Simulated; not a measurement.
# CH₄Ga+ (singlet): correlated methods under varied settings

Aim: run CH₄Ga+ (singlet) at one geometry under a spread of methods and options, and see what each costs and gives.

Program: an electronic-structure code, Gaussian basis. Level of theory: the settings change from run to run. These are calculated values, not measurements.

20 further runs of the same task are left out: 1 for a known fault of the program, 10 that didn't finish, 9 set aside as unsound or not needed. Runs told in other sessions of the task aren't counted.

### 1 What is computed

The geometry is a PBE0/def2-TZVP stationary point (not a proven minimum) of the parent state, kept for this charge and spin. No spin-orbit coupling is included. The filled d shell of Ga may be among the frozen orbitals whatever the setting's name suggests.

6 atoms, charge 1, spin multiplicity 1.

Atoms are counted from 1 here; the program's logs count them from 0.

Bond lengths: C1–Ga2 1.937 Å, C1–H3 1.087 Å, C1–H4 1.087 Å, Ga2–H5 1.568 Å, Ga2–H6 1.568 Å. Angles: Ga2–C1–H3 123.3°, Ga2–C1–H4 123.3°, H3–C1–H4 113.4°, C1–Ga2–H5 119.3°, C1–Ga2–H6 119.3°, H5–Ga2–H6 121.4°.

### 2 CCSD(T) on UHF/cc-pVDZ

The input, in.yaml:

```yaml
crystal:
  periodic: [false, false, false]
  atoms:
    - {symbol: C, position_ang: [0.000000, 0.000000, 1.624086]}
    - {symbol: Ga, position_ang: [0.000000, 0.000000, -0.312766]}
    - {symbol: H, position_ang: [0.000000, 0.908809, 2.221201]}
    - {symbol: H, position_ang: [0.000000, -0.908809, 2.221201]}
    - {symbol: H, position_ang: [0.000000, 1.367663, -1.079987]}
    - {symbol: H, position_ang: [0.000000, -1.367663, -1.079987]}
basis:
  gaussian: {orbitals: cc-pVDZ}
total_charge: 1
magnetization: {spin_polarized: true, initial_magnetization: 0}
correlation: {method: ccsd_t, electrons: valence}
output: {forces: true}
```

Started as:

```sh
$ dft run in.yaml --threads 1 --pin off --events-out ev --progress --plain --max-ram 2393MiB
```

Standard output (excerpt; [...] marks lines left out):

```text
Functional definition: HF
  name "HF"
  cite "Fock, Z. Phys. 61, 126 (1930) doi:10.1007/BF01340294"
  parent pbe
[...]
627 factors; integrals over basis functions are off by at most 1.2e-3 eV
[...]
mean field -53416.71180901 eV, -1963.0279518333 hartree, gradient 7.4e-7 eV, S^2 0.000000; 8 other end points of the search recorded, 0 dependent functions left out
determinant -53416.71180901 eV, -1963.0279518333 hartree, with singles and doubles -53422.74761037 eV, -1963.2497634423 hartree
determinant -53415.18241489 eV, -1962.9717476360 hartree, with singles and doubles -53421.19738417 eV, -1963.1927936802 hartree
determinant -53414.74200143 eV, -1962.9555627400 hartree, with singles and doubles -53420.87203744 eV, -1963.1808374083 hartree
determinant -53410.61584522 eV, -1962.8039292960 hartree, with singles and doubles -53417.16212703 eV, -1963.0445007152 hartree
10 core orbitals not correlated: weight in the atoms' cores, before any rotation towards them, 1.000 or more for the frozen orbitals, at most 0.000 for the correlated occupied ones
reference -53416.71180901 eV, -1963.0279518333 hartree; 10, 10 occupied and 41, 41 virtual orbitals, 627 factors
second order -4.95902177 eV of doubles, -0.00000000 eV of singles
cycle   1  -6.03580322 eV  change   -1.8e-6 eV  update   6.3e-4
[...]
cycle   9  -6.03590575 eV  change    2.1e-7 eV  update   9.5e-8
perturbative correction -0.13813149 eV, -0.0050762385 hartree
[...]
Total energy: -53422.88584624 eV, -1963.2548435168 hartree
Atom 0 at     0.000000     0.000000     1.624086 Å, force     0.000000     0.000000     1.886981 eV/Å
Atom 1 at     0.000000     0.000000    -0.312766 Å, force     0.000000     0.000000    -4.119369 eV/Å
Atom 2 at     0.000000     0.908809     2.221201 Å, force     0.000000     0.570068     0.598185 eV/Å
Atom 3 at     0.000000    -0.908809     2.221201 Å, force    -0.000000    -0.570068     0.598185 eV/Å
Atom 4 at     0.000000     1.367663    -1.079987 Å, force     0.000000    -0.049296     0.518009 eV/Å
Atom 5 at     0.000000    -1.367663    -1.079987 Å, force    -0.000000     0.049296     0.518009 eV/Å
Dipole moment:    -0.000000     0.000000     1.195737 e Å
```

Run time: 24 s. Hardware: 1 thread of Arm Neoverse V1, shared host; peak memory 0.28 GiB.

From the report: ⟨S²⟩ of the determinant 0.000 (pure singlet: 0.00); correlation -6.1740 eV; T1 0.007; largest double amplitude 0.05.

### 3 BCCD on RHF/def2-SVPD

in.yaml, as its differences from that of step 2:

```diff
@@ -10,6 +10,6 @@
 basis:
-  gaussian: {orbitals: cc-pVDZ}
+  gaussian: {orbitals: def2-SVPD}
 total_charge: 1
-magnetization: {spin_polarized: true, initial_magnetization: 0}
-correlation: {method: ccsd_t, electrons: valence}
+magnetization: {spin_polarized: false}
+correlation: {method: bccd, electrons: outside_noble_gas}
 output: {forces: true}
```

Same command.

Standard output (excerpt; [...] marks lines left out):

```text
Functional definition: HF
  name "HF"
  cite "Fock, Z. Phys. 61, 126 (1930) doi:10.1007/BF01340294"
  parent pbe
[...]
883 factors; integrals over basis functions are off by at most 1.2e-3 eV
[...]
mean field -53410.02638777 eV, -1962.7822671345 hartree, gradient 4.7e-6 eV, S^2 0.000000; 0 other end points of the search recorded, 0 dependent functions left out
15 core orbitals not correlated: weight in the atoms' cores, before any rotation towards them, 0.989 or more for the frozen orbitals, at most 0.011 for the correlated occupied ones
reference -53410.02638777 eV, -1962.7822671345 hartree; 5, 5 occupied and 70, 70 virtual orbitals, 883 factors
second order -4.55312582 eV of doubles, -0.00000000 eV of singles
cycle   1  -5.32201256 eV  change   -7.7e-1 eV  update   6.0e-2
[...]
cycle  11  -5.60219792 eV  change    2.3e-7 eV  update   2.2e-6
[...]
Total energy: -53415.62858570 eV, -1962.9881441110 hartree
Atom 0 at     0.000000     0.000000     1.624086 Å, force    -0.000000    -0.000000     2.267623 eV/Å
Atom 1 at     0.000000     0.000000    -0.312766 Å, force     0.000000    -0.000000    -4.089792 eV/Å
Atom 2 at     0.000000     0.908809     2.221201 Å, force    -0.000000     0.382720     0.478571 eV/Å
Atom 3 at     0.000000    -0.908809     2.221201 Å, force     0.000000    -0.382720     0.478571 eV/Å
Atom 4 at     0.000000     1.367663    -1.079987 Å, force    -0.000000     0.102120     0.432513 eV/Å
Atom 5 at     0.000000    -1.367663    -1.079987 Å, force     0.000000    -0.102120     0.432513 eV/Å
Dipole moment:     0.000000     0.000000     1.192693 e Å
```

Run time: 8.5 s. Hardware: 1 thread of Arm Neoverse V1, shared host; peak memory 0.41 GiB.

From the report: correlation -5.6022 eV; largest double amplitude 0.05.

### 4 CCSD on UHF/cc-pVDZ

in.yaml, as its differences from that of step 3:

```diff
@@ -10,6 +10,5 @@
 basis:
-  gaussian: {orbitals: def2-SVPD}
+  gaussian: {orbitals: cc-pVDZ}
 total_charge: 1
-magnetization: {spin_polarized: false}
-correlation: {method: bccd, electrons: outside_noble_gas}
-output: {forces: true}
+magnetization: {spin_polarized: true, initial_magnetization: 0}
+correlation: {method: ccsd, electrons: outside_noble_gas}
```

The command is unchanged.

Standard output (excerpt; [...] marks lines left out):

```text
Functional definition: HF
  name "HF"
  cite "Fock, Z. Phys. 61, 126 (1930) doi:10.1007/BF01340294"
  parent pbe
[...]
627 factors; integrals over basis functions are off by at most 1.2e-3 eV
[...]
mean field -53416.71180901 eV, -1963.0279518333 hartree, gradient 7.4e-7 eV, S^2 0.000000; 8 other end points of the search recorded, 0 dependent functions left out
determinant -53416.71180901 eV, -1963.0279518333 hartree, with singles and doubles -53422.15734761 eV, -1963.2280716857 hartree
determinant -53415.18241489 eV, -1962.9717476360 hartree, with singles and doubles -53420.60333504 eV, -1963.1709627772 hartree
determinant -53414.74200143 eV, -1962.9555627400 hartree, with singles and doubles -53420.28590400 eV, -1963.1592974016 hartree
determinant -53410.61584522 eV, -1962.8039292960 hartree, with singles and doubles -53416.57703666 eV, -1963.0229990408 hartree
15 core orbitals not correlated: weight in the atoms' cores, before any rotation towards them, 0.990 or more for the frozen orbitals, at most 0.010 for the correlated occupied ones
reference -53416.71180901 eV, -1963.0279518333 hartree; 5, 5 occupied and 41, 41 virtual orbitals, 627 factors
second order -4.37717155 eV of doubles, -0.00000000 eV of singles
cycle   1  -5.44551130 eV  change    2.7e-5 eV  update   5.4e-4
[...]
cycle   7  -5.44559504 eV  change   -1.7e-6 eV  update   7.6e-7
Total energy: -53422.15740405 eV, -1963.2280737599 hartree
```

Run time: 7 s. Hardware: 1 thread of Arm Neoverse V1, shared host.

From the report: ⟨S²⟩ of the determinant 0.000 (pure singlet: 0.00); correlation -5.4456 eV; T1 0.008; largest double amplitude 0.05.

### 5 CCSD(T) on UHF/cc-pVDZ

in.yaml, as its differences from that of step 4:

```diff
@@ -10,5 +10,7 @@
 basis:
-  gaussian: {orbitals: cc-pVDZ}
+  gaussian: {orbitals: cc-pVDZ, point_charges: [{charge: -0.50, position_ang: [2.737, 0.533, 0.296]}]}
 total_charge: 1
 magnetization: {spin_polarized: true, initial_magnetization: 0}
-correlation: {method: ccsd, electrons: outside_noble_gas}
+hamiltonian: {pseudopotentials: {relativity: none}}
+correlation: {method: ccsd_t, electrons: outside_noble_gas}
+output: {forces: true}
```

Same command.

Standard output (excerpt; [...] marks lines left out):

```text
Functional definition: HF
  name "HF"
  cite "Fock, Z. Phys. 61, 126 (1930) doi:10.1007/BF01340294"
  parent pbe
[...]
627 factors; integrals over basis functions are off by at most 1.2e-3 eV
[...]
mean field -53419.37702908 eV, -1963.1258968643 hartree, gradient 2.2e-6 eV, S^2 0.000000; 5 other end points of the search recorded, 0 dependent functions left out
determinant -53419.37702908 eV, -1963.1258968643 hartree, with singles and doubles -53424.81223856 eV, -1963.3256371288 hartree
determinant -53417.65354788 eV, -1963.0625600984 hartree, with singles and doubles -53423.05274380 eV, -1963.2609768890 hartree
determinant -53417.63733221 eV, -1963.0619641836 hartree, with singles and doubles -53423.03606798 eV, -1963.2603640639 hartree
[...]
second order -4.36840865 eV of doubles, -0.00000000 eV of singles
cycle   1  -5.43517334 eV  change    3.6e-5 eV  update   5.8e-4
[...]
cycle  13  -5.43525447 eV  change    2.6e-7 eV  update   1.5e-7
perturbative correction -0.09290502 eV, -0.0034141964 hartree
[...]
Total energy: -53424.90518856 eV, -1963.3290529784 hartree
Atom 0 at     0.000000     0.000000     1.624086 Å, force     0.125007     0.030944     1.909014 eV/Å
Atom 1 at     0.000000     0.000000    -0.312766 Å, force     1.053403     0.267364    -3.943190 eV/Å
Atom 2 at     0.000000     0.908809     2.221201 Å, force     0.085605     0.543496     0.540148 eV/Å
Atom 3 at     0.000000    -0.908809     2.221201 Å, force     0.080981    -0.528195     0.579994 eV/Å
Atom 4 at     0.000000     1.367663    -1.079987 Å, force    -0.226935     0.083852     0.388464 eV/Å
Atom 5 at     0.000000    -1.367663    -1.079987 Å, force    -0.116236    -0.148585     0.409511 eV/Å
Dipole moment:     0.142339     0.029273     1.210176 e Å
```

It took 13 s on 1 thread of Arm Neoverse V1, shared host.

From the report: ⟨S²⟩ of the determinant 0.000 (pure singlet: 0.00); correlation -5.5282 eV; T1 0.008; largest double amplitude 0.05.

### 6 CCSD(T) on UHF/def2-mTZVP

in.yaml, as its differences from that of step 5:

```diff
@@ -10,7 +10,6 @@
 basis:
-  gaussian: {orbitals: cc-pVDZ, point_charges: [{charge: -0.50, position_ang: [2.737, 0.533, 0.296]}]}
+  gaussian: {orbitals: def2-mTZVP, fitting: {mean_field: def2-universal-jkfit}}
 total_charge: 1
 magnetization: {spin_polarized: true, initial_magnetization: 0}
-hamiltonian: {pseudopotentials: {relativity: none}}
-correlation: {method: ccsd_t, electrons: outside_noble_gas}
+correlation: {method: ccsd_t, electrons: outside_noble_gas, diis_vectors: 1}
 output: {forces: true}
```

The command is unchanged.

Standard output (excerpt; [...] marks lines left out):

```text
Functional definition: HF
  name "HF"
  cite "Fock, Z. Phys. 61, 126 (1930) doi:10.1007/BF01340294"
  parent pbe
[...]
413 factors; integrals over basis functions are off by at most 6.5e-1 eV
[...]
mean field -53417.70864898 eV, -1963.0645850266 hartree, gradient 1.7e-6 eV, S^2 0.000000; 7 other end points of the search recorded, 0 dependent functions left out
determinant -53417.70864898 eV, -1963.0645850266 hartree, with singles and doubles -53422.65770676 eV, -1963.2464595454 hartree
determinant -53416.13074610 eV, -1963.0065981653 hartree, with singles and doubles -53421.20607849 eV, -1963.1931131905 hartree
determinant -53415.72524937 eV, -1962.9916964352 hartree, with singles and doubles -53420.83587795 eV, -1963.1795085717 hartree
determinant -53406.34920585 eV, -1962.6471331912 hartree, with no singles and doubles
[...]
second order -3.98662440 eV of doubles, -0.00000000 eV of singles
cycle   1  -4.93694003 eV  change   -6.0e-5 eV  update   5.6e-4
[...]
cycle  22  -4.93708065 eV  change   -4.7e-8 eV  update   1.2e-7
perturbative correction -0.10144575 eV, -0.0037280626 hartree
[...]
Total energy: -53422.74717539 eV, -1963.2497474569 hartree
Atom 0 at     0.000000     0.000000     1.624086 Å, force    -0.000000    -0.000000     2.609090 eV/Å
Atom 1 at     0.000000     0.000000    -0.312766 Å, force     0.000000     0.000000    -3.953322 eV/Å
Atom 2 at     0.000000     0.908809     2.221201 Å, force    -0.000000     0.128252     0.322905 eV/Å
Atom 3 at     0.000000    -0.908809     2.221201 Å, force    -0.000000    -0.128252     0.322905 eV/Å
Atom 4 at     0.000000     1.367663    -1.079987 Å, force    -0.000000     0.253166     0.349211 eV/Å
Atom 5 at     0.000000    -1.367663    -1.079987 Å, force    -0.000000    -0.253166     0.349211 eV/Å
Dipole moment:    -0.000000     0.000000     1.187817 e Å
```

Wall time 15 s (1 thread of Arm Neoverse V1, shared host).

From the report: ⟨S²⟩ of the determinant 0.000 (pure singlet: 0.00); correlation -5.0385 eV; T1 0.010; largest double amplitude 0.05.

### 7 All runs side by side

Where basis and cores are those of an earlier RCCSDT(Q)/cc-pVDZ run (-53422.2768 eV), and the records show the same count of frozen orbitals and kind of state, the miss against it is given; a blank cell means that this couldn't be shown.

| level | correlated | functions | energy (eV) | from RCCSDT(Q) (meV) | time |
| --- | --- | --- | --- | --- | --- |
| CCSD(T) on UHF/cc-pVDZ | valence | 61 | -53422.8858 |  | 24 s |
| BCCD on RHF/def2-SVPD | outside noble gas | 90 | -53415.6286 |  | 8.5 s |
| CCSD on UHF/cc-pVDZ | outside noble gas | 61 | -53422.1574 | 119.4 | 7 s |
| CCSD(T) on UHF/cc-pVDZ (beside a point charge) | outside noble gas | 61 | -53424.9052 |  | 13 s |
| CCSD(T) on UHF/def2-mTZVP | outside noble gas | 67 | -53422.7472 |  | 15 s |

### 8 Results

```
quantity                         value
    runs                             5
quickest      CCSD on UHF/cc-pVDZ, 7 s
 slowest  CCSD(T) on UHF/cc-pVDZ, 24 s
```

**Reading.** Total energies in different bases, with other cores or another treatment of relativity can't be set against each other. «valence» and «outside noble gas» are the program's key words; the logs give how many orbitals each freezes, and for Ga to Kr the 3d shell needn't follow the word's plain sense. CCSD(T) on UHF/cc-pVDZ took 3 times as long as CCSD on UHF/cc-pVDZ; the jobs differ in more than the method.
